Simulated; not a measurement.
# Ti2O3: a Ti vacancy

Aim: put a Ti vacancy into a supercell of Ti2O3 (R-3c host), relax it, and see where its spin, its levels and any extra charge sit.

Method: DFT PBE, scalar-relativistic, plane waves, PAW.

### Step 1. Starting point

The structure is trigonal, space group R-3c (No. 167). Conventional cell: a = 5.107 Å, b = 5.107 Å, c = 13.777 Å, α = 90.00°, β = 90.00°, γ = 120.00°. Around Ti (site symmetry 3) lie 6 O at 2.01 to 2.07 Å. O (site symmetry 2) is surrounded by 4 Ti at 2.01 to 2.07 Å.

Coordinates:

```
Ti O
1.0
    -5.10683   -2.94843    4.59234
     5.10683   -2.94843    4.59234
     0.00000    5.89686    4.59234
Ti O
16 24
Direct
  0.34454 0.34454 0.34454
  0.84454 0.84454 0.34454
  0.84454 0.34454 0.84454
  0.34454 0.84454 0.84454
  0.15546 0.15546 0.15546
  0.65546 0.65546 0.15546
  0.65546 0.15546 0.65546
  0.15546 0.65546 0.65546
  0.65546 0.15546 0.15546
  0.15546 0.65546 0.15546
  0.15546 0.15546 0.65546
  0.65546 0.65546 0.65546
  0.84454 0.34454 0.34454
  0.34454 0.84454 0.34454
  0.34454 0.34454 0.84454
  0.84454 0.84454 0.84454
  0.09280 0.40720 0.25000
  0.59280 0.90720 0.25000
  0.59280 0.40720 0.75000
  0.09280 0.90720 0.75000
  0.25000 0.09280 0.40720
  0.75000 0.59280 0.40720
  0.75000 0.09280 0.90720
  0.25000 0.59280 0.90720
  0.40720 0.25000 0.09280
  0.90720 0.75000 0.09280
  0.90720 0.25000 0.59280
  0.40720 0.75000 0.59280
  0.90720 0.09280 0.25000
  0.40720 0.59280 0.25000
  0.40720 0.09280 0.75000
  0.90720 0.59280 0.75000
  0.75000 0.40720 0.09280
  0.25000 0.90720 0.09280
  0.25000 0.40720 0.59280
  0.75000 0.90720 0.59280
  0.59280 0.25000 0.40720
  0.09280 0.75000 0.40720
  0.09280 0.25000 0.90720
  0.59280 0.75000 0.90720
```

The runs take a perfect supercell of 40 atoms; the defect goes to fractional position (0.344, 0.344, 0.344).

### Step 2. The perfect supercell

Contents of input.yaml:

```yaml
crystal:
  lattice:
    - [-5.106831, -2.94843, 4.592336]
    - [5.106831, -2.94843, 4.592336]
    - [0.0, 5.89686, 4.592336]
  atoms:
    - { symbol: Ti, position: [0.344537, 0.344537, 0.344537] }
    - { symbol: Ti, position: [0.844537, 0.844537, 0.344537] }
    - { symbol: Ti, position: [0.844537, 0.344537, 0.844537] }
    - { symbol: Ti, position: [0.344537, 0.844537, 0.844537] }
    - { symbol: Ti, position: [0.155463, 0.155463, 0.155463] }
    - { symbol: Ti, position: [0.655463, 0.655463, 0.155463] }
    - { symbol: Ti, position: [0.655463, 0.155463, 0.655463] }
    - { symbol: Ti, position: [0.155463, 0.655463, 0.655463] }
    - { symbol: Ti, position: [0.655463, 0.155463, 0.155463] }
    - { symbol: Ti, position: [0.155463, 0.655463, 0.155463] }
    - { symbol: Ti, position: [0.155463, 0.155463, 0.655463] }
    - { symbol: Ti, position: [0.655463, 0.655463, 0.655463] }
    - { symbol: Ti, position: [0.844537, 0.344537, 0.344537] }
    - { symbol: Ti, position: [0.344537, 0.844537, 0.344537] }
    - { symbol: Ti, position: [0.344537, 0.344537, 0.844537] }
    - { symbol: Ti, position: [0.844537, 0.844537, 0.844537] }
    - { symbol: O, position: [0.092803, 0.407197, 0.25] }
    - { symbol: O, position: [0.592803, 0.907197, 0.25] }
    - { symbol: O, position: [0.592803, 0.407197, 0.75] }
    - { symbol: O, position: [0.092803, 0.907197, 0.75] }
    - { symbol: O, position: [0.25, 0.092803, 0.407197] }
    - { symbol: O, position: [0.75, 0.592803, 0.407197] }
    - { symbol: O, position: [0.75, 0.092803, 0.907197] }
    - { symbol: O, position: [0.25, 0.592803, 0.907197] }
    - { symbol: O, position: [0.407197, 0.25, 0.092803] }
    - { symbol: O, position: [0.907197, 0.75, 0.092803] }
    - { symbol: O, position: [0.907197, 0.25, 0.592803] }
    - { symbol: O, position: [0.407197, 0.75, 0.592803] }
    - { symbol: O, position: [0.907197, 0.092803, 0.25] }
    - { symbol: O, position: [0.407197, 0.592803, 0.25] }
    - { symbol: O, position: [0.407197, 0.092803, 0.75] }
    - { symbol: O, position: [0.907197, 0.592803, 0.75] }
    - { symbol: O, position: [0.75, 0.407197, 0.092803] }
    - { symbol: O, position: [0.25, 0.907197, 0.092803] }
    - { symbol: O, position: [0.25, 0.407197, 0.592803] }
    - { symbol: O, position: [0.75, 0.907197, 0.592803] }
    - { symbol: O, position: [0.592803, 0.25, 0.407197] }
    - { symbol: O, position: [0.092803, 0.75, 0.407197] }
    - { symbol: O, position: [0.092803, 0.25, 0.907197] }
    - { symbol: O, position: [0.592803, 0.75, 0.907197] }
basis:
  ecutwfc: 420
  fft_grid_basis: typed
kpoints:
  mp_grid: { grid: [3, 3, 3] }
hamiltonian:
  xc: pbe
  pseudopotentials: { kind: paw }
scf:
  occupations: { method: gaussian, width: 0.05 }
output:
  forces: true
  stress: false
  eigenvalues: true
  bader: false
  write_density: true
  volumetric_format: npy
```

Launch:

```bash
dft run input.yaml --threads 4 --pin off --max-ram 10240MiB --backend cpu --events-out ev --progress --plain --runs-dir out
```

Log (excerpt; [...] marks lines left out):

```text
Warning: RAYON_NUM_THREADS=4 ignored (pool sized by the plan → 4); use --threads N
[...]
Pseudopotentials: kind: paw
Pseudopotential: Ti, paw, valence charge 12, recommended cutoff 420 eV (normal), Ti.paw
Pseudopotential: O, paw, valence charge 6, recommended cutoff 420 eV (normal), O.paw
Functional definition: PBE
[...]
Crystal: 40 atoms, lattice volume = 414.885 Å³
Basis set: ecut = 420 eV, 8121 PW (Γ), exchange–correlation on 100×100×100 points (8 copies of the dense FFT grid, shifted against one another)
Bands: 208, of which v1, the nominal top of the filled ones, is band 168 counted from 1 (167 counted from 0)
Symmetry: 48 space group operations
Space group: R-3c (ITA 167), of the structure as read, at distance tolerance 7.5e-5 Å
[...]
SCF converged after 7 iterations
Free energy (F): -53669.278031 eV
[...]
E sigma→0 (E₀):  -53669.270414 eV
Entropy (-TS):   -0.015233 eV (-0.381 meV/atom)
Fermi energy:    13.563518 eV
[...]
--- Forces (eV/Å), atoms counted from 1 ---
  atom   1  Ti     0.00000000    -0.00000000     0.13318688
  atom   2  Ti     0.00000000    -0.00000000     0.13318688
  atom   3  Ti     0.00000000    -0.00000000     0.13318688
  atom   4  Ti     0.00000000    -0.00000000     0.13318688
  atom   5  Ti    -0.00000000     0.00000000    -0.13318688
  atom   6  Ti    -0.00000000     0.00000000    -0.13318688
  atom   7  Ti    -0.00000000     0.00000000    -0.13318688
  atom   8  Ti    -0.00000000     0.00000000    -0.13318688
[...]
--- Band table (eV; the first three rows and the last of 6) ---
[...]
```

Run time: 17 s. Hardware: 4 threads of Arm Neoverse N1, shared host; peak memory 2 GiB.

### Step 3. Relaxing the defect cell

Atoms within 3.2 Å of the site are nudged at random by about 0.03 Å, and the nearest get small starting moments, so that symmetry and spin can break.

Contents of input.yaml:

```yaml
crystal:
  lattice:
    - [-5.106831, -2.94843, 4.592336]
    - [5.106831, -2.94843, 4.592336]
    - [0.0, 5.89686, 4.592336]
  atoms:
    - { symbol: Ti, position: [0.844537, 0.844537, 0.344537] }
    - { symbol: Ti, position: [0.844537, 0.344537, 0.844537] }
    - { symbol: Ti, position: [0.344537, 0.844537, 0.844537] }
    - { symbol: Ti, position: [0.149428932, 0.1546140859, 0.1636404905] }
    - { symbol: Ti, position: [0.655463, 0.655463, 0.155463] }
    - { symbol: Ti, position: [0.655463, 0.155463, 0.655463] }
    - { symbol: Ti, position: [0.155463, 0.655463, 0.655463] }
    - { symbol: Ti, position: [0.6612406329, 0.1555732723, 0.1543372286] }
    - { symbol: Ti, position: [0.166071722, 0.6509315409, 0.1566205349] }
    - { symbol: Ti, position: [0.1584581607, 0.1563916736, 0.6620478761] }
    - { symbol: Ti, position: [0.655463, 0.655463, 0.655463] }
    - { symbol: Ti, position: [0.844537, 0.344537, 0.344537] }
    - { symbol: Ti, position: [0.344537, 0.844537, 0.344537] }
    - { symbol: Ti, position: [0.344537, 0.344537, 0.844537] }
    - { symbol: Ti, position: [0.844537, 0.844537, 0.844537] }
    - { symbol: O, position: [0.0918790511, 0.4068242352, 0.2475994981], spin: 0.5 }
    - { symbol: O, position: [0.592803, 0.907197, 0.25] }
    - { symbol: O, position: [0.592803, 0.407197, 0.75] }
    - { symbol: O, position: [0.092803, 0.907197, 0.75] }
    - { symbol: O, position: [0.2533367742, 0.0994417174, 0.4060075869], spin: 0.5 }
    - { symbol: O, position: [0.75, 0.592803, 0.407197] }
    - { symbol: O, position: [0.75, 0.092803, 0.907197] }
    - { symbol: O, position: [0.25, 0.592803, 0.907197] }
    - { symbol: O, position: [0.4105138979, 0.2497170885, 0.0944786881], spin: 0.5 }
    - { symbol: O, position: [0.907197, 0.75, 0.092803] }
    - { symbol: O, position: [0.907197, 0.25, 0.592803] }
    - { symbol: O, position: [0.407197, 0.75, 0.592803] }
    - { symbol: O, position: [0.907197, 0.092803, 0.25] }
    - { symbol: O, position: [0.4052965136, 0.5914346536, 0.2476923966], spin: 0.5 }
    - { symbol: O, position: [0.407197, 0.092803, 0.75] }
    - { symbol: O, position: [0.907197, 0.592803, 0.75] }
    - { symbol: O, position: [0.75, 0.407197, 0.092803] }
    - { symbol: O, position: [0.25, 0.907197, 0.092803] }
    - { symbol: O, position: [0.252201466, 0.4077830873, 0.592781027], spin: 0.5 }
    - { symbol: O, position: [0.75, 0.907197, 0.592803] }
    - { symbol: O, position: [0.5906622204, 0.2436413798, 0.4089443752], spin: 0.5 }
    - { symbol: O, position: [0.092803, 0.75, 0.407197] }
    - { symbol: O, position: [0.092803, 0.25, 0.907197] }
    - { symbol: O, position: [0.592803, 0.75, 0.907197] }
magnetization:
  spin_polarized: true
basis:
  ecutwfc: 420
  fft_grid_basis: typed
kpoints:
  mp_grid: { grid: [3, 3, 3] }
hamiltonian:
  xc: pbe
  pseudopotentials: { kind: paw }
scf:
  occupations: { method: gaussian, width: 0.05 }
output:
  forces: true
  stress: false
  eigenvalues: false
  bader: false
  write_density: false
  volumetric_format: npy
  populations: true
relax:
  adjacent_minimum: "off"
  max_steps: 30
  f_tol: 0.05
```

Launch:

```bash
dft run input.yaml --threads 4 --pin off --max-ram 10240MiB --backend cpu --events-out ev --progress --plain --runs-dir out
```

Log:

```text
settings of this run that can trade accuracy for cost: output.eigenvalues: false. Do not mix this run's numbers with those of runs without the same settings; the input reference describes each key
Warning: RAYON_NUM_THREADS=4 ignored (pool sized by the plan → 4); use --threads N
Engine: dft, aarch64-unknown-linux-gnu
Pseudopotentials: kind: paw
Pseudopotential: Ti, paw, valence charge 12, recommended cutoff 420 eV (normal), Ti.paw
Pseudopotential: O, paw, valence charge 6, recommended cutoff 420 eV (normal), O.paw
Functional definition: PBE
  parameter kappa = 0.804
  parameter beta = 0.06672455060314922
  exchange = pbe_x(kappa = kappa, mu = beta*pi^2/3)
  correlation = pbe_c(beta = beta)
Crystal: 39 atoms, lattice volume = 414.885 Å³
Basis set: ecut = 420 eV, 8121 PW (Γ), exchange–correlation on 100×100×100 points (8 copies of the dense FFT grid, shifted against one another)
Bands: 203, of which v1, the nominal top of the filled ones, is band 162 counted from 1 (161 counted from 0)
Symmetry: 1 space group operations
Space group: P1 (ITA 1), of the structure as read, at distance tolerance 7.5e-5 Å
Magnetic group: BNS 1.1 (UNI 1), of the structure as read, at distance tolerance 7.5e-5 Å
k-points: 14 of 27 (time reversal used)
Non-local potential: Ti, projectors of the file, l = 0: 3, l = 1: 2, l = 2: 3, l = 3: 1
Non-local potential: O, projectors of the file, l = 0: 2, l = 1: 2, l = 2: 1
PAW form: soft (Blöchl's): semilocal exchange-correlation on the pseudo side does not see the compensation charge
PAW one-centre angular grid: Ti, 590 points (default); XC on 64 Gauss nodes
PAW one-centre angular grid: O, 110 points (default); XC on 64 Gauss nodes
Initial density: superposition of atomic densities (chi_scale 0.1, normalization cell, long waves kept (reshape's long-wave potential 0.30 eV rms))
Starting moments: Σ|m| = 3 μB on 6 of 39 sites
Initial wavefunctions: pseudopotential atomic-orbital guess
Functional: x = pbe(κ = 0.804, μ = 0.2195149727645171), c = pbe(β = 0.06672455060314922)
SCF iter   1: F=—  HF=-51170.108825 eV  |F-HF|=—  |Δ(HF+E_count)|=         —  Δρ=4.93e-2 (↑4.93e-2 ↓4.03e-2)  dr2=5.93e1  dr2_m=4.58e-1  M=0.392 μB ∫|m|=1.810 μB  β_m=0.30  ethr=3.10e-3  ⟨swp⟩=5.0  Hψ=21469  notcnv=0  defer=1
Mixer restart at iter 1: flushing history
preconditioner: auto → Kerker (q_TF=auto, 2.618 Å⁻¹)  [metal: Δε(μ)=0.006 eV  Ē_g=9.073 eV  σ=0.050 eV  W_gap=0.07  n_scr=122 (ndim 8)  ℏωp=26.0 eV  f_vac=0.002  D(μ)=13.88/eV (n_scr^D=92)]
spin=Collinear: Kerker preconditioning applied to the charge; magnetization (m = ρ↑ − ρ↓) channel mixes plain (no charge-response kernel on spin).
SCF iter   2: F=—  HF=-51161.772375 eV  |F-HF|=—  |Δ(HF+E_count)|=    8.34e0  Δρ=2.67e-2 (↑2.67e-2 ↓2.31e-2)  dr2=1.84e1  dr2_m=3.39e-1  M=0.320 μB ∫|m|=1.344 μB  β_m=0.42  ethr=3.10e-3  ⟨swp⟩=2.0  Hψ=9017  notcnv=0  defer=910
SCF iter   3: F=—  HF=-51162.514017 eV  |F-HF|=—  |Δ(HF+E_count)|=   7.42e-1  Δρ=2.07e-2 (↑1.64e-2 ↓2.07e-2)  dr2=1.00e1  dr2_m=1.58e-1  M=0.054 μB ∫|m|=0.801 μB  β_m=0.48  ethr=3.10e-3  ⟨swp⟩=2.0  Hψ=6765  notcnv=0  defer=918
SCF iter   4: F=—  HF=-51165.463694 eV  |F-HF|=—  |Δ(HF+E_count)|=    2.95e0  Δρ=1.44e-2 (↑1.24e-2 ↓1.44e-2)  dr2=4.30e0  dr2_m=5.63e-2  M=-0.016 μB ∫|m|=0.536 μB  β_m=0.50  ethr=3.09e-3  ⟨swp⟩=2.0  Hψ=7837  notcnv=0  defer=915
SCF iter   5: F=—  HF=-51166.023906 eV  |F-HF|=—  |Δ(HF+E_count)|=   5.60e-1  Δρ=8.19e-3 (↑8.19e-3 ↓7.88e-3)  dr2=1.66e0  dr2_m=8.24e-3  M=-0.099 μB ∫|m|=0.295 μB  β_m=0.49  ethr=1.33e-3  ⟨swp⟩=2.0  Hψ=7894  notcnv=0  defer=913
SCF iter   6: F=—  HF=-51165.868152 eV  |F-HF|=—  |Δ(HF+E_count)|=   1.56e-1  Δρ=4.65e-3 (↑4.65e-3 ↓4.60e-3)  dr2=5.16e-1  dr2_m=1.40e-3  M=-0.090 μB ∫|m|=0.190 μB  β_m=0.54  ethr=5.13e-4  ⟨swp⟩=2.1  Hψ=6492  notcnv=0  defer=904
SCF iter   7: F=—  HF=-51165.852497 eV  |F-HF|=—  |Δ(HF+E_count)|=         —  Δρ=2.23e-3 (↑2.21e-3 ↓2.23e-3)  dr2=1.06e-1  dr2_m=5.72e-4  M=-0.083 μB ∫|m|=0.110 μB  β_m=0.54  ethr=1.59e-4  ⟨swp⟩=2.4  Hψ=7272  notcnv=0  defer=904
[... 93 lines left out ...]
    - { symbol: Ti, position: [0.6532165565779269, 0.15498253282117302, 0.6478223204013682] }
    - { symbol: Ti, position: [0.15554860500562318, 0.6474452034850418, 0.6530545667720316] }
    - { symbol: Ti, position: [0.640194692905933, 0.16028008633301094, 0.16085304066653358] }
    - { symbol: Ti, position: [0.16127432658164556, 0.6395221567652982, 0.16068285998154092] }
    - { symbol: Ti, position: [0.1608219144345675, 0.16044706676565784, 0.6401268322467264] }
    - { symbol: Ti, position: [0.6548226556074643, 0.654347115249656, 0.6548071214565511] }
    - { symbol: Ti, position: [0.8430120006807384, 0.3466206880571979, 0.3481833911291292] }
    - { symbol: Ti, position: [0.34835190910927094, 0.842587520359129, 0.3468332580953869] }
    - { symbol: Ti, position: [0.347139816527133, 0.3476427426413453, 0.8432475242047514] }
    - { symbol: Ti, position: [0.8514164216844767, 0.850865693354056, 0.8514238361732418] }
    - { symbol: O, position: [0.08182855432256919, 0.4056081749805063, 0.24225851313319402] }
    - { symbol: O, position: [0.5977695154394794, 0.9051160384570557, 0.25175625331978135] }
    - { symbol: O, position: [0.5954759859879671, 0.4050220928111336, 0.7498556344332459] }
    - { symbol: O, position: [0.09443983062843964, 0.9100620096568153, 0.7501814320048079] }
    - { symbol: O, position: [0.242501815227691, 0.08137006914317524, 0.40615829765374056] }
    - { symbol: O, position: [0.7499149933941898, 0.5949950989481101, 0.40530820633514464] }
    - { symbol: O, position: [0.7502307682445106, 0.09394096752672382, 0.9104428605095641] }
    - { symbol: O, position: [0.2520608848556105, 0.5971128883508189, 0.9054408377724208] }
    - { symbol: O, position: [0.40622049730036547, 0.24180217661843253, 0.0819559503598194] }
    - { symbol: O, position: [0.9108849538229529, 0.749591627702499, 0.09423667900376609] }
    - { symbol: O, position: [0.9056543026879694, 0.25137178836723006, 0.5976019046948293] }
    - { symbol: O, position: [0.40544347459560026, 0.7495303828367146, 0.5952753471054152] }
    - { symbol: O, position: [0.9112749007622818, 0.09648183833446816, 0.24800267766728026] }
    - { symbol: O, position: [0.4081395701936404, 0.6071159585467713, 0.23141568849248076] }
    - { symbol: O, position: [0.4075512862917705, 0.09313992325765458, 0.7448288554652938] }
    - { symbol: O, position: [0.9059780655033101, 0.595264821932074, 0.7545973280538608] }
    - { symbol: O, position: [0.7449019947433263, 0.4069448740283767, 0.09342813003589623] }
    - { symbol: O, position: [0.2482031139073394, 0.9106598651616745, 0.09692591606527001] }
    - { symbol: O, position: [0.2314146262510241, 0.4074396459956243, 0.6079258479332786] }
    - { symbol: O, position: [0.7548865168686167, 0.905526516205983, 0.5956098263856783] }
    - { symbol: O, position: [0.6079485376550942, 0.23100397746395354, 0.4078921028591551] }
    - { symbol: O, position: [0.09357025906227617, 0.7442489957625826, 0.40737710104632185] }
    - { symbol: O, position: [0.09698215414158323, 0.247554184529082, 0.9112876928473163] }
    - { symbol: O, position: [0.5957993641611172, 0.7542958850228465, 0.9059158008902632] }
--- Löwdin populations: 39 sites ---
  site symbol       q [e]    m [muB]
     0     Ti     10.8390    -0.0000
     1     Ti     10.8390    -0.0000
     2     Ti     10.8396    -0.0000
     3     Ti     10.7286    -0.0000
     4     Ti     10.8475    -0.0000
     5     Ti     10.8466    -0.0000
     6     Ti     10.8463    -0.0000
     7     Ti     10.7982     0.0000
     8     Ti     10.7983    -0.0000
     9     Ti     10.7980    -0.0000
    10     Ti     10.8535     0.0000
    11     Ti     10.8382     0.0000
    12     Ti     10.8385    -0.0000
    13     Ti     10.8378     0.0000
    14     Ti     10.8345    -0.0000
    15      O      6.6606     0.0000
    16      O      6.6959     0.0000
    17      O      6.6982    -0.0000
    18      O      6.7241     0.0000
    19      O      6.6604     0.0000
    20      O      6.6977    -0.0000
    21      O      6.7239     0.0000
    22      O      6.6959    -0.0000
    23      O      6.6604     0.0000
    24      O      6.7242     0.0000
    25      O      6.6960     0.0000
    26      O      6.6981    -0.0000
    27      O      6.7117     0.0000
    28      O      6.6190    -0.0000
    29      O      6.6893    -0.0000
    30      O      6.7049     0.0000
    31      O      6.6890     0.0000
    32      O      6.7116     0.0000
    33      O      6.6194    -0.0000
    34      O      6.7049     0.0000
    35      O      6.6191    -0.0000
    36      O      6.6893     0.0000
    37      O      6.7117     0.0000
    38      O      6.7048     0.0000
  spilling = 0.003414 (of n_electrons = 324.000000)
settings of this run that can trade accuracy for cost: output.eigenvalues: false. Do not mix this run's numbers with those of runs without the same settings; the input reference describes each key
```

Run time: 21 min. Hardware: 4 threads of Arm Neoverse N1, shared host; peak memory 2.8 GiB.

```
step  energy from step 1 (eV)  largest force component (eV/Å)
   1                    0.000                           3.064
   2                   -1.542                           1.173
   3                   -1.727                           0.575
   4                   -1.873                           0.058
   5                   -1.875                           0.036
```

(Continued in part 2 of 3.)
